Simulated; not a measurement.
**C₂H₉InN₂O: one molecule under many settings**

Aim: run C₂H₉InN₂O under a spread of inputs, and see what each costs and gives.

Computed with an electronic-structure code, Gaussian basis. Level: the settings change from run to run.

### 1 The relaxed structure

The geometry comes from an earlier relaxation with PBE0-D4 in a triple-zeta def2 set; it is a stationary point, not always the lowest conformer. In takes a core potential in def2 sets; no spin-orbit term is included.

SMILES `C[N](C)[In]([NH2])[OH]`, 15 atoms, charge 0, spin multiplicity 1.

Atoms are counted from 1 here; the program's logs count them from 0.

Bond lengths: C1–N2 1.437 Å, C1–H7 1.101 Å, C1–H8 1.102 Å, C1–H9 1.093 Å, N2–C3 1.438 Å, N2–In4 2.010 Å, C3–H10 1.093 Å, C3–H11 1.101 Å, C3–H12 1.102 Å, In4–N5 2.017 Å, In4–O6 1.988 Å, N5–H13 1.011 Å, N5–H14 1.011 Å, O6–H15 0.959 Å. Angles: N2–C1–H7 111.5°, N2–C1–H8 112.4°, N2–C1–H9 111.3°, H7–C1–H8 106.9°, H7–C1–H9 107.2°, H8–C1–H9 107.3°, C1–N2–C3 113.0°, C1–N2–In4 123.4°, C3–N2–In4 123.1°, N2–C3–H10 111.3°, N2–C3–H11 111.3°, N2–C3–H12 112.4°, H10–C3–H11 107.1°, H10–C3–H12 107.5°, H11–C3–H12 106.9°, N2–In4–N5 124.6°, N2–In4–O6 118.3°, N5–In4–O6 116.5° and more.

As a file:

```xyz
15

C    -1.60984    0.17347    1.05813
N    -0.29105   -0.13349    0.57779
C     0.37120   -1.14215    1.35968
In    0.45305    0.58337   -1.14600
N     2.29473    0.17322   -1.85816
O    -0.58409    1.97568   -2.11479
H    -1.58465    0.54624    2.09409
H    -2.27433   -0.70569    1.04966
H    -2.08472    0.94608    0.44777
H     1.38037   -1.33497    0.98682
H     0.46827   -0.83359    2.41233
H    -0.17283   -2.10072    1.35624
H     2.61687   -0.77414   -1.71673
H     2.41684    0.40737   -2.83416
H    -1.39985    2.21933   -1.67270
```

### 2 revPBE/def2-TZVP

Set apart from the defaults: charge +1, multiplicity 2, density fitting with def2-universal-jkfit, D3(BJ) dispersion.

in.yaml reads:

```yaml
crystal:
  periodic: [false, false, false]
  atoms:
    - {symbol: C, position_ang: [-1.609836, 0.173465, 1.058131]}
    - {symbol: N, position_ang: [-0.291053, -0.133492, 0.577795]}
    - {symbol: C, position_ang: [0.371204, -1.142153, 1.359677]}
    - {symbol: In, position_ang: [0.453053, 0.583374, -1.145995]}
    - {symbol: N, position_ang: [2.294727, 0.173224, -1.858159]}
    - {symbol: O, position_ang: [-0.584087, 1.975682, -2.114791]}
    - {symbol: H, position_ang: [-1.584645, 0.546245, 2.094085]}
    - {symbol: H, position_ang: [-2.274330, -0.705693, 1.049660]}
    - {symbol: H, position_ang: [-2.084720, 0.946084, 0.447771]}
    - {symbol: H, position_ang: [1.380374, -1.334967, 0.986824]}
    - {symbol: H, position_ang: [0.468275, -0.833593, 2.412333]}
    - {symbol: H, position_ang: [-0.172831, -2.100724, 1.356239]}
    - {symbol: H, position_ang: [2.616871, -0.774145, -1.716725]}
    - {symbol: H, position_ang: [2.416841, 0.407370, -2.834159]}
    - {symbol: H, position_ang: [-1.399851, 2.219333, -1.672695]}
basis:
  gaussian: {orbitals: def2-TZVP, fitting: {mean_field: def2-universal-jkfit}}
total_charge: 1
magnetization: {spin_polarized: true, initial_magnetization: 1}
hamiltonian: {xc: {name: revPBE}, dispersion: d3bj}
output: {forces: true}
```

Run with:

```sh
dft run in.yaml --threads 2 --pin off --events-out ev --progress --plain --max-ram 32768MiB --backend cpu
```

The log of the run, shortened:

```text
Functional definition: revPBE
  name "revPBE"
  cite "Zhang & Yang, Phys. Rev. Lett. 80, 890 (1998) doi:10.1103/PhysRevLett.80.890"
  cite "Perdew, Burke & Ernzerhof, Phys. Rev. Lett. 77, 3865 (1996) doi:10.1103/PhysRevLett.77.3865"
[...]
761 factors; integrals over basis functions are off by at most 8.8e-1 eV
[...]
mean field -12416.53032949 eV, -456.2990733823 hartree, gradient 3.2e-5 eV, S^2 0.756035; 5 other end points of the search recorded, 0 dependent functions left out
[...]
reference -12416.53040368 eV, -456.2990761085 hartree; 32, 31 occupied and 227, 228 virtual orbitals, 761 factors
Total energy: -12417.27399307 eV, -456.3264025149 hartree
Atom 0 at    -1.609836     0.173465     1.058131 Å, force    -0.583049     0.529292    -0.273756 eV/Å
Atom 1 at    -0.291053    -0.133492     0.577795 Å, force    -0.832779    -0.946153     1.848910 eV/Å
Atom 2 at     0.371204    -1.142153     1.359677 Å, force     0.773157    -0.272158     0.048679 eV/Å
Atom 3 at     0.453053     0.583374    -1.145995 Å, force     0.512624     1.059074    -1.823104 eV/Å
Atom 4 at     2.294727     0.173224    -1.858159 Å, force    -0.160271    -0.112197     0.330067 eV/Å
Atom 5 at    -0.584087     1.975682    -2.114791 Å, force     0.519474    -0.229039    -0.195400 eV/Å
Atom 6 at    -1.584645     0.546245     2.094085 Å, force     0.147861    -0.077272     0.185404 eV/Å
Atom 7 at    -2.274330    -0.705693     1.049660 Å, force     0.071435    -0.231666     0.055218 eV/Å
Atom 8 at    -2.084720     0.946084     0.447771 Å, force    -0.037483     0.116416    -0.119890 eV/Å
Atom 9 at     1.380374    -1.334967     0.986824 Å, force     0.159633    -0.017774    -0.092656 eV/Å
Atom 10 at     0.468275    -0.833593     2.412333 Å, force    -0.160203     0.098440     0.144731 eV/Å
Atom 11 at    -0.172831    -2.100724     1.356239 Å, force    -0.246710    -0.018549    -0.011856 eV/Å
Atom 12 at     2.616871    -0.774145    -1.716725 Å, force     0.366129    -0.414921     0.123237 eV/Å
Atom 13 at     2.416841     0.407370    -2.834159 Å, force     0.108704     0.236051    -0.489420 eV/Å
Atom 14 at    -1.399851     2.219333    -1.672695 Å, force    -0.638521     0.280455     0.269835 eV/Å
Dipole moment:    -0.258447    -0.773772     0.889660 e Å
```

Wall time 17 s (2 threads of AMD EPYC 7R13, shared host).

Largest force 2.238 eV/Å, ⟨S²⟩ 0.756.

### 3 wB97/def2-TZVP

This run has atoms shaken by 0.15 Å, a grid of angular degree 47.

in.yaml reads:

```yaml
crystal:
  periodic: [false, false, false]
  atoms:
    - {symbol: C, position_ang: [-1.656579, 0.180979, 0.888867]}
    - {symbol: N, position_ang: [-0.301159, -0.231964, 0.586515]}
    - {symbol: C, position_ang: [0.370617, -1.275422, 1.465884]}
    - {symbol: In, position_ang: [0.591639, 0.394799, -0.973854]}
    - {symbol: N, position_ang: [2.118496, 0.214837, -1.829075]}
    - {symbol: O, position_ang: [-0.672525, 1.979261, -2.134427]}
    - {symbol: H, position_ang: [-1.650585, 0.617643, 2.121290]}
    - {symbol: H, position_ang: [-2.687138, -0.626461, 1.146427]}
    - {symbol: H, position_ang: [-2.342366, 1.106938, 0.209524]}
    - {symbol: H, position_ang: [1.290163, -1.531354, 0.939337]}
    - {symbol: H, position_ang: [0.506275, -0.783745, 2.382335]}
    - {symbol: H, position_ang: [-0.220731, -2.272608, 1.486187]}
    - {symbol: H, position_ang: [2.691294, -0.872236, -1.656351]}
    - {symbol: H, position_ang: [2.366008, 0.536301, -2.681234]}
    - {symbol: H, position_ang: [-1.225643, 2.190374, -1.780103]}
basis:
  gaussian: {orbitals: def2-TZVP, final_grid: {core_spheres: 20, valence_spheres: 16, degree: 47}}
hamiltonian: {xc: {name: wB97}}
```

The command is unchanged.

The log of the run, shortened:

```text
Functional definition: wB97
  name "wB97"
  cite "Chai & Head-Gordon, J. Chem. Phys. 128, 084106 (2008) doi:10.1063/1.2834918"
  cite "Becke, J. Chem. Phys. 107, 8554 (1997) doi:10.1063/1.475007"
[...]
  # The coefficients of nought are those of the uniform gas.
[...]
      + integral(e_c_pw_opposite_spin*poly(b97_u_opposite, 1, cos1, cos2, cos3, cos4))
1605 factors; their error is unknown
566 factors; integrals over basis functions are off by at most 1.5e-5 eV
[...]
mean field -12415.85694261 eV, -456.2743268707 hartree, gradient 3.5e-5 eV, S^2 0.000000; 0 other end points of the search recorded, 0 dependent functions left out
reference -12415.85692568 eV, -456.2743262486 hartree; 32, 32 occupied and 227, 227 virtual orbitals, 1605 factors
Total energy: -12415.85692568 eV, -456.2743262486 hartree
```

It took 10 s on 2 threads of AMD EPYC 7R13, shared host.

### 4 r2SCANh/def2-SVP

Set apart from the defaults: multiplicity 3, atoms shaken by 0.08 Å, D4 dispersion, high accuracy, the search for lower states set to light.

in.yaml reads:

```yaml
crystal:
  periodic: [false, false, false]
  atoms:
    - {symbol: C, position_ang: [-1.692089, 0.266376, 0.966658]}
    - {symbol: N, position_ang: [-0.232108, -0.112663, 0.596094]}
    - {symbol: C, position_ang: [0.374699, -1.096229, 1.239297]}
    - {symbol: In, position_ang: [0.507505, 0.649863, -1.107797]}
    - {symbol: N, position_ang: [2.341746, 0.190853, -1.922965]}
    - {symbol: O, position_ang: [-0.584569, 1.973618, -2.285268]}
    - {symbol: H, position_ang: [-1.498634, 0.611842, 2.168506]}
    - {symbol: H, position_ang: [-2.223689, -0.772912, 1.009419]}
    - {symbol: H, position_ang: [-2.017320, 0.813469, 0.495523]}
    - {symbol: H, position_ang: [1.317070, -1.571098, 1.060288]}
    - {symbol: H, position_ang: [0.520671, -0.714823, 2.457719]}
    - {symbol: H, position_ang: [-0.319041, -2.151783, 1.404827]}
    - {symbol: H, position_ang: [2.569093, -0.697347, -1.750592]}
    - {symbol: H, position_ang: [2.316528, 0.417190, -2.742900]}
    - {symbol: H, position_ang: [-1.298058, 2.180883, -1.690429]}
basis:
  gaussian: {orbitals: def2-SVP}
magnetization: {spin_polarized: true, initial_magnetization: 2}
hamiltonian: {xc: {name: r2SCANh}, dispersion: d4}
accuracy: high
scf: {lower_state_search: light}
```

The command is unchanged.

The log of the run, shortened:

```text
Functional definition: r2SCANh
  name "r2SCANh"
  cite "Bursch, Neugebauer, Ehlert & Grimme, J. Chem. Phys. 156, 134105 (2022) doi:10.1063/5.0086040"
  cite "Furness, Kaplan, Ning, Perdew & Sun, J. Phys. Chem. Lett. 11, 8208 (2020) doi:10.1021/acs.jpclett.0c02405"
  cite "Furness, Kaplan, Ning, Perdew & Sun, J. Phys. Chem. Lett. 11, 9248 (2020) doi:10.1021/acs.jpclett.0c03077"
  parent r2scan
[...]
3555 factors; integrals over basis functions are off by at most 1.4e-8 eV
[...]
mean field -12403.54840473 eV, -455.8219964467 hartree, gradient 7.2e-8 eV, S^2 2.016200; 10 other end points of the search recorded, 0 dependent functions left out
reference -12403.54840966 eV, -455.8219966280 hartree; 33, 31 occupied and 108, 110 virtual orbitals, 3555 factors
Total energy: -12403.63417570 eV, -455.8251484716 hartree
```

It took 49 s on 2 threads of AMD EPYC 7R13, shared host; peak memory 1.4 GiB.

⟨S²⟩ 2.016.

### 5 wB97X-V/STO-3G

Set apart from the defaults: atoms shaken by 0.08 Å, the search for lower states set to light.

in.yaml reads:

```yaml
crystal:
  periodic: [false, false, false]
  atoms:
    - {symbol: C, position_ang: [-1.608373, 0.306888, 1.045559]}
    - {symbol: N, position_ang: [-0.405565, -0.118110, 0.557793]}
    - {symbol: C, position_ang: [0.550563, -1.235491, 1.292513]}
    - {symbol: In, position_ang: [0.455222, 0.637041, -1.181487]}
    - {symbol: N, position_ang: [2.238081, 0.155681, -1.894754]}
    - {symbol: O, position_ang: [-0.505157, 1.860286, -2.255172]}
    - {symbol: H, position_ang: [-1.580525, 0.434267, 2.154701]}
    - {symbol: H, position_ang: [-2.210130, -0.766938, 1.200458]}
    - {symbol: H, position_ang: [-2.231194, 0.888403, 0.476993]}
    - {symbol: H, position_ang: [1.424366, -1.402915, 1.023100]}
    - {symbol: H, position_ang: [0.347223, -0.885710, 2.523621]}
    - {symbol: H, position_ang: [-0.161630, -2.109808, 1.227164]}
    - {symbol: H, position_ang: [2.485384, -0.714313, -1.550431]}
    - {symbol: H, position_ang: [2.286662, 0.308577, -2.970403]}
    - {symbol: H, position_ang: [-1.400336, 2.167023, -1.784271]}
basis:
  gaussian: {orbitals: STO-3G}
hamiltonian: {xc: {name: wB97X-V}}
scf: {lower_state_search: light}
output: {forces: true}
```

The command is unchanged.

The log of the run, shortened:

```text
Functional definition: wB97X-V
  name "wB97X-V"
  cite "Mardirossian & Head-Gordon, Phys. Chem. Chem. Phys. 16, 9904 (2014) doi:10.1039/C3CP54374A"
  cite "Becke, J. Chem. Phys. 107, 8554 (1997) doi:10.1063/1.475007"
  cite "Vydrov & Van Voorhis, J. Chem. Phys. 133, 244103 (2010) doi:10.1063/1.3521275"
[...]
      + integral(e_c_pw_opposite_spin*poly(b97_u_opposite, cos0, cos1)) + vv10(b, c)
851 factors; integrals over basis functions are off by at most 5.1e-5 eV
246 factors; integrals over basis functions are off by at most 1.5e-6 eV
[...]
mean field -161834.90530000 eV, -5947.3230741361 hartree, gradient 4.6e-5 eV, S^2 0.000000; 0 other end points of the search recorded, 0 dependent functions left out
[...]
reference -161834.90529853 eV, -5947.3230740822 hartree; 46, 46 occupied and 15, 15 virtual orbitals, 851 factors
Total energy: -161834.90529853 eV, -5947.3230740822 hartree
[...]
Atom 5 at    -0.505157     1.860286    -2.255172 Å, force    -1.707994     0.814225     0.666169 eV/Å
Atom 6 at    -1.580525     0.434267     2.154701 Å, force     0.001621     2.080993    -0.222278 eV/Å
Atom 7 at    -2.210130    -0.766938     1.200458 Å, force     0.144894     2.767288    -0.985975 eV/Å
Atom 8 at    -2.231194     0.888403     0.476993 Å, force    -1.666385     2.796691    -1.978652 eV/Å
Atom 9 at     1.424366    -1.402915     1.023100 Å, force    10.623107    -1.301149    -3.613434 eV/Å
Atom 10 at     0.347223    -0.885710     2.523621 Å, force     1.908518    -1.534558    -4.324856 eV/Å
Atom 11 at    -0.161630    -2.109808     1.227164 Å, force     1.489324    -0.079934     0.014486 eV/Å
Atom 12 at     2.485384    -0.714313    -1.550431 Å, force     1.949632    -4.201713     0.187127 eV/Å
Atom 13 at     2.286662     0.308577    -2.970403 Å, force     0.511336    -1.315776     2.198498 eV/Å
Atom 14 at    -1.400336     2.167023    -1.784271 Å, force     1.693433    -0.701762    -0.740178 eV/Å
Dipole moment:    -0.093646    -0.217480     0.048211 e Å
```

Wall time 6.5 s (2 threads of AMD EPYC 7R13, shared host).

Largest force 20.894 eV/Å, dipole 1.16 D.

### 6 r2SCAN50/def2-mTZVPP

Options: atoms shaken by 0.15 Å, D3(BJ) dispersion.

in.yaml reads:

```yaml
crystal:
  periodic: [false, false, false]
  atoms:
    - {symbol: C, position_ang: [-1.608345, 0.098444, 0.931571]}
    - {symbol: N, position_ang: [-0.094372, -0.577369, 0.401247]}
    - {symbol: C, position_ang: [0.515029, -1.029510, 1.248258]}
    - {symbol: In, position_ang: [0.755743, 0.569197, -1.137871]}
    - {symbol: N, position_ang: [2.295746, 0.040285, -1.932503]}
    - {symbol: O, position_ang: [-0.818272, 1.700568, -2.116809]}
    - {symbol: H, position_ang: [-1.252895, 0.386817, 2.178285]}
    - {symbol: H, position_ang: [-2.168960, -0.683597, 1.141551]}
    - {symbol: H, position_ang: [-2.260945, 1.090829, 0.482257]}
    - {symbol: H, position_ang: [1.406114, -1.645318, 1.101848]}
    - {symbol: H, position_ang: [0.457216, -0.886318, 2.580966]}
    - {symbol: H, position_ang: [-0.237991, -2.267327, 1.479104]}
    - {symbol: H, position_ang: [2.798652, -1.010729, -1.748150]}
    - {symbol: H, position_ang: [2.644285, 0.381486, -2.785303]}
    - {symbol: H, position_ang: [-1.427647, 2.180702, -1.732910]}
basis:
  gaussian: {orbitals: def2-mTZVPP}
hamiltonian: {xc: {name: r2SCAN50}, dispersion: d3bj}
output: {forces: true}
```

The command is unchanged.

The log of the run, shortened:

```text
Warning: the engine holds no damping parameters fitted to this dispersion correction and functional, so the run takes those fitted to r2scan50 beside the three-body term, which d3bj leaves out (hamiltonian.dispersion, under Limitations)
Functional definition: r2SCAN50
  name "r2SCAN50"
  cite "Bursch, Neugebauer, Ehlert & Grimme, J. Chem. Phys. 156, 134105 (2022) doi:10.1063/5.0086040"
  cite "Furness, Kaplan, Ning, Perdew & Sun, J. Phys. Chem. Lett. 11, 8208 (2020) doi:10.1021/acs.jpclett.0c02405"
  cite "Furness, Kaplan, Ning, Perdew & Sun, J. Phys. Chem. Lett. 11, 9248 (2020) doi:10.1021/acs.jpclett.0c03077"
  parent r2scan
[...]
1869 factors; integrals over basis functions are off by at most 1.1e-3 eV
[...]
mean field -12409.66096435 eV, -456.0466288697 hartree, gradient 4.0e-5 eV, S^2 0.000000; 0 other end points of the search recorded, 0 dependent functions left out
[...]
reference -12409.66097640 eV, -456.0466293124 hartree; 32, 32 occupied and 159, 159 virtual orbitals, 1869 factors
[...]
Atom 4 at     2.295746     0.040285    -1.932503 Å, force     6.681460    -6.190681    -1.142811 eV/Å
Atom 5 at    -0.818272     1.700568    -2.116809 Å, force     6.419348    -4.674499    -2.276435 eV/Å
Atom 6 at    -1.252895     0.386817     2.178285 Å, force    -1.021405    -0.420682    -4.082552 eV/Å
Atom 7 at    -2.168960    -0.683597     1.141551 Å, force    -2.801520    -3.894543     0.094972 eV/Å
Atom 8 at    -2.260945     1.090829     0.482257 Å, force     2.819034    -3.432807     0.682686 eV/Å
Atom 9 at     1.406114    -1.645318     1.101848 Å, force     0.301258     0.914913    -0.383995 eV/Å
Atom 10 at     0.457216    -0.886318     2.580966 Å, force     0.356060     1.045020    -3.823074 eV/Å
Atom 11 at    -0.237991    -2.267327     1.479104 Å, force     1.465582     1.389167     0.308470 eV/Å
Atom 12 at     2.798652    -1.010729    -1.748150 Å, force    -2.287320     4.665018    -0.687461 eV/Å
Atom 13 at     2.644285     0.381486    -2.785303 Å, force     0.339329     0.274570    -0.732249 eV/Å
Atom 14 at    -1.427647     2.180702    -1.732910 Å, force    -4.195925     3.368548     3.231496 eV/Å
Dipole moment:     0.419042     0.160091     0.047434 e Å
```

It took 10 s on 2 threads of AMD EPYC 7R13, shared host.

Largest force 23.970 eV/Å, dipole 2.17 D.

### 7 HSE06/def2-TZVPP

Set apart from the defaults: charge +1, multiplicity 2, restricted open-shell orbitals, D3(BJ) with three-body dispersion.

in.yaml reads:

```yaml
crystal:
  periodic: [false, false, false]
  atoms:
    - {symbol: C, position_ang: [-1.609836, 0.173465, 1.058131]}
    - {symbol: N, position_ang: [-0.291053, -0.133492, 0.577795]}
    - {symbol: C, position_ang: [0.371204, -1.142153, 1.359677]}
    - {symbol: In, position_ang: [0.453053, 0.583374, -1.145995]}
    - {symbol: N, position_ang: [2.294727, 0.173224, -1.858159]}
    - {symbol: O, position_ang: [-0.584087, 1.975682, -2.114791]}
    - {symbol: H, position_ang: [-1.584645, 0.546245, 2.094085]}
    - {symbol: H, position_ang: [-2.274330, -0.705693, 1.049660]}
    - {symbol: H, position_ang: [-2.084720, 0.946084, 0.447771]}
    - {symbol: H, position_ang: [1.380374, -1.334967, 0.986824]}
    - {symbol: H, position_ang: [0.468275, -0.833593, 2.412333]}
    - {symbol: H, position_ang: [-0.172831, -2.100724, 1.356239]}
    - {symbol: H, position_ang: [2.616871, -0.774145, -1.716725]}
    - {symbol: H, position_ang: [2.416841, 0.407370, -2.834159]}
    - {symbol: H, position_ang: [-1.399851, 2.219333, -1.672695]}
basis:
  gaussian: {orbitals: def2-TZVPP}
total_charge: 1
magnetization: {spin_polarized: false, initial_magnetization: 1}
hamiltonian: {xc: {name: HSE06}, dispersion: d3bjatm}
output: {forces: true}
```

Run with:

```sh
dft run in.yaml --threads 2 --pin off --events-out ev --progress --plain --max-ram 32768MiB --backend cuda --devices 0, --max-vram 18GiB
```

The log of the run, shortened:

```text
Functional definition: HSE06
  name "HSE06"
  cite "Heyd, Scuseria & Ernzerhof, J. Chem. Phys. 118, 8207 (2003) doi:10.1063/1.1564060"
  cite "Krukau, Vydrov, Izmaylov & Scuseria, J. Chem. Phys. 125, 224106 (2006) doi:10.1063/1.2404663"
  cite "Heyd & Scuseria, J. Chem. Phys. 120, 7274 (2004) doi:10.1063/1.1668634"
  cite "Ernzerhof & Perdew, J. Chem. Phys. 109, 3313 (1998) doi:10.1063/1.476928"
  cite "Perdew, Burke & Ernzerhof, Phys. Rev. Lett. 77, 3865 (1996) doi:10.1103/PhysRevLett.77.3865"
  parent pbe
[...]
  # The whole range is PBE's own exchange, as in plane waves. The composition of these papers is wPBEh.
[...]
1833 factors; their error is unknown
141 factors; integrals over basis functions are off by at most 3.5e-7 eV
[...]
Atom 5 at    -0.584087     1.975682    -2.114791 Å, force     0.196643    -0.594489     0.645434 eV/Å
Atom 6 at    -1.584645     0.546245     2.094085 Å, force     0.184686    -0.190954    -0.082910 eV/Å
Atom 7 at    -2.274330    -0.705693     1.049660 Å, force     0.307547    -0.040961     0.033534 eV/Å
Atom 8 at    -2.084720     0.946084     0.447771 Å, force     0.102838    -0.077936     0.012809 eV/Å
Atom 9 at     1.380374    -1.334967     0.986824 Å, force    -0.101009     0.052974    -0.026803 eV/Å
Atom 10 at     0.468275    -0.833593     2.412333 Å, force    -0.219672     0.061625    -0.141607 eV/Å
Atom 11 at    -0.172831    -2.100724     1.356239 Å, force    -0.158137     0.269973    -0.050985 eV/Å
Atom 12 at     2.616871    -0.774145    -1.716725 Å, force     0.158119    -0.010667     0.023373 eV/Å
Atom 13 at     2.416841     0.407370    -2.834159 Å, force    -0.054816     0.097861    -0.073097 eV/Å
Atom 14 at    -1.399851     2.219333    -1.672695 Å, force    -0.081828     0.161061    -0.120352 eV/Å
Dipole moment:    -0.462301    -0.860404     1.161788 e Å
```

Wall time 37 s (1 × H100 (card shared with other runs) with 2 threads of AMD EPYC 7R13, shared host); peak host memory 1.1 GiB.

Largest force 3.348 eV/Å.

[end of part 1 of 2]
